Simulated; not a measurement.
**GaP2H (triplet): inputs that go wrong**

3 inputs are run for GaP2H (triplet) as typed; the log has to tell whether the result can be used and what must change.

Computed with an electronic-structure code, Gaussian basis. Level: the settings change from run to run.

23 further runs of the same task are left out: 5 for a known fault of the program, 7 that didn't finish, 11 set aside as unsound or not needed.

## Step 1: The geometry

The geometry is a PBE0/def2-TZVP stationary point (not a proven minimum) of the parent state, kept for this charge and spin. No spin-orbit coupling is included. 

4 atoms, charge 0, spin multiplicity 3.

Atoms are counted from 1 here; the program's logs count them from 0.

Bond lengths: Ga1–P2 2.530 Å, Ga1–P3 2.598 Å, P2–P3 2.012 Å, P3–H4 1.430 Å. Angles: P2–Ga1–P3 46.2°, Ga1–P2–P3 68.7°, Ga1–P3–P2 65.1°, Ga1–P3–H4 171.4°, P2–P3–H4 106.3°.

Coordinates:

```
Ga    0.0000   -0.0766    1.1273
P     0.0000    1.1042   -1.1100
P     0.0000   -0.8949   -1.3383
H     0.0000   -1.1368   -2.7477
```

## Step 2: Input 1

in.yaml

```yaml
crystal:
  periodic: [false, false, false]
  atoms:
    - {symbol: Ga, position_ang: [0.000000, -0.076559, 1.127333]}
    - {symbol: P, position_ang: [0.000000, 1.104224, -1.109985]}
    - {symbol: P, position_ang: [0.000000, -0.894896, -1.338266]}
    - {symbol: H, position_ang: [0.000000, -1.136760, -2.747692]}
basis:
  gaussian: {orbitals: STO-3G}
magnetization: {spin_polarized: false, initial_magnetization: 2}
correlation: {method: fic_mrcisd_q_relaxed, electrons: outside_noble_gas, active_space: {window: {electrons: 4, orbitals: 3}, states: [{multiplicity: 3, weights: [1, 1, 1, 1]}], root: 0}}
```

Command:

```sh
$ dft run in.yaml --threads 1 --pin off --events-out ev --progress --plain --max-ram 2393MiB
```

Log:

```text
Functional definition: HF
  name "HF"
  cite "Fock, Z. Phys. 61, 126 (1930) doi:10.1007/BF01340294"
  parent pbe
  exchange = exact_x
  correlation = 0
572 factors; integrals over basis functions are off by at most 4.2e-8 eV
mean field evaluation 1: about -70071.4250 eV, gradient 1.1e1 eV
mean field evaluation 2: about -70071.4554 eV, gradient 1.1e1 eV
mean field evaluation 4: about -70073.2509 eV, gradient 9.7e0 eV
mean field evaluation 8: about -70073.9024 eV, gradient 1.1e1 eV
mean field evaluation 16: about -70078.3192 eV, gradient 1.7e-1 eV
mean field evaluation 32: about -70078.3200 eV, gradient 3.4e-5 eV
mean field evaluation 64: about -70078.3151 eV, gradient 1.1e-1 eV
mean field evaluation 96: about -70075.1641 eV, gradient 1.7e0 eV
mean field evaluation 128: about -70078.2543 eV, gradient 6.0e-1 eV
mean field evaluation 160: about -70073.7879 eV, gradient 1.1e1 eV
mean field -70078.31998791 eV, -2575.3307587643 hartree, gradient 2.8e-6 eV, S^2 2.000000; 14 other end points of the search recorded, 0 dependent functions left out
reference -70078.31998791 eV, -2575.3307587643 hartree; 32, 30 occupied and 5, 7 virtual orbitals, 572 factors
Error: 4 states are sought, and the space of determinants holds 3 states of this symmetry and spin
```

Run time: 4.1 s. Hardware: 1 thread of Arm Neoverse V2, shared host.

What is wrong: The run stopped with an error. It says: «4 states are sought, and the space of determinants holds 3 states of this symmetry and spin». Cure: ask for fewer states or enlarge the space.

## Step 3: Input 2

in.yaml

```yaml
crystal:
  periodic: [false, false, false]
  atoms:
    - {symbol: Ga, position_ang: [0.000000, -0.076559, 1.127333]}
    - {symbol: P, position_ang: [0.000000, 1.104224, -1.109985]}
    - {symbol: P, position_ang: [0.000000, -0.894896, -1.338266]}
    - {symbol: H, position_ang: [0.000000, -1.136760, -2.747692]}
basis:
  gaussian: {orbitals: 6-31G}
magnetization: {spin_polarized: false, initial_magnetization: 6}
hamiltonian: {xc: hf}
accuracy: high
output: {orbitals: {seedname: orbitals}}
```

Launched as before.

Log:

```text
Functional definition: HF
  name "HF"
  cite "Fock, Z. Phys. 61, 126 (1930) doi:10.1007/BF01340294"
  parent pbe
  exchange = exact_x
  correlation = 0
1069 factors; integrals over basis functions are off by at most 6.8e-9 eV
mean field evaluation 1: about -70871.7452 eV, gradient 1.5e1 eV
mean field evaluation 2: about -70871.9304 eV, gradient 1.6e1 eV
mean field evaluation 4: about -70874.7492 eV, gradient 2.4e0 eV
mean field evaluation 8: about -70874.9398 eV, gradient 6.9e-1 eV
mean field evaluation 16: about -70874.9707 eV, gradient 2.4e-8 eV
mean field evaluation 32: about -70873.9085 eV, gradient 1.8e0 eV
mean field evaluation 64: about -70874.9678 eV, gradient 2.3e-1 eV
mean field evaluation 96: about -70874.9389 eV, gradient 7.9e-1 eV
mean field -70874.97067376 eV, -2604.6071314802 hartree, gradient 3.6e-8 eV, S^2 12.000000; 1 other end points of the search recorded, 0 dependent functions left out
reference -70874.97067376 eV, -2604.6071314802 hartree; 34, 28 occupied and 23, 29 virtual orbitals, 1069 factors
Total energy: -70874.97067376 eV, -2604.6071314802 hartree
```

Run time: 2.6 s. Hardware: 1 thread of Arm Neoverse V2, shared host.

What is wrong: The run converged, which proves nothing about the input. Far too many unpaired electrons are asked for. Its energy belongs to the state of multiplicity 7, not to the triplet that was meant. Cure: set initial_magnetization to that of the wanted state.

## Step 4: Input 3

in.yaml

```yaml
crystal:
  periodic: [false, false, false]
  atoms:
    - {symbol: Ga, position_ang: [0.000000, -0.076559, 1.127333]}
    - {symbol: P, position_ang: [0.000000, 1.104224, -1.109985]}
    - {symbol: P, position_ang: [0.000000, -0.894896, -1.338266]}
    - {symbol: H, position_ang: [0.000000, -1.136760, -2.747692]}
basis:
  gaussian: {orbitals: cc-pVDZ}
magnetization: {spin_polarized: false, initial_magnetization: 2}
correlation: {method: sc_nevpt2, electrons: outside_noble_gas, active_space: {window: {electrons: 4, orbitals: 4}, states: [{multiplicity: 3, irrep: E1u, weights: [1]}]}}
```

Launched as before.

Log:

```text
Functional definition: HF
  name "HF"
  cite "Fock, Z. Phys. 61, 126 (1930) doi:10.1007/BF01340294"
  parent pbe
  exchange = exact_x
  correlation = 0
the irreps are read with x along [0.000, 1.000, 0.000], y along [0.000, 0.000, 1.000] and z along [1.000, 0.000, 0.000] of the geometry given
1345 factors; integrals over basis functions are off by at most 1.9e-7 eV
mean field evaluation 1: about -70890.5382 eV, gradient 1.1e1 eV
mean field evaluation 2: about -70890.5695 eV, gradient 1.1e1 eV
mean field evaluation 4: about -70891.4853 eV, gradient 1.6e0 eV
mean field evaluation 8: about -70891.5137 eV, gradient 2.8e-1 eV
mean field evaluation 16: about -70891.5160 eV, gradient 3.1e-6 eV
mean field evaluation 32: about -70891.4961 eV, gradient 1.0e0 eV
mean field evaluation 64: about -70891.3564 eV, gradient 1.5e0 eV
mean field evaluation 96: about -70890.8068 eV, gradient 5.9e-1 eV
mean field -70891.51596531 eV, -2605.2151597298 hartree, gradient 3.1e-6 eV, S^2 2.000000; 14 other end points of the search recorded, 0 dependent functions left out
reference -70891.51596531 eV, -2605.2151597298 hartree; 32, 30 occupied and 36, 38 virtual orbitals, 1345 factors
Error: the irrep E1u is not accepted for these orbitals, which take A', A'', or 1 to 2
```

It took 8.5 s on 1 thread of Arm Neoverse V2, shared host.

**Diagnosis.** The run stopped with an error. The symmetry label isn't in the molecule's group. Fix: name an irrep that the log lists.

## Step 5: How the runs ended

```
input                          level                ended                                                                                        cause   time
    1  MRCISD+Q(relaxed)(4,3)/STO-3G  stopped by an error  4 states are sought, and the space of determinants holds 3 states of this symmetry and spin  4.1 s
    2                       HF/6-31G            converged                                                far too many unpaired electrons are asked for  2.6 s
    3            NEVPT2(4,4)/cc-pVDZ  stopped by an error                                             the symmetry label isn't in the molecule's group  8.5 s
```

2 stopped by an error, 1 converged. The input that converges on a wrong geometry or spin is the dangerous one: no error points at it, so geometry and ⟨S²⟩ have to be checked.
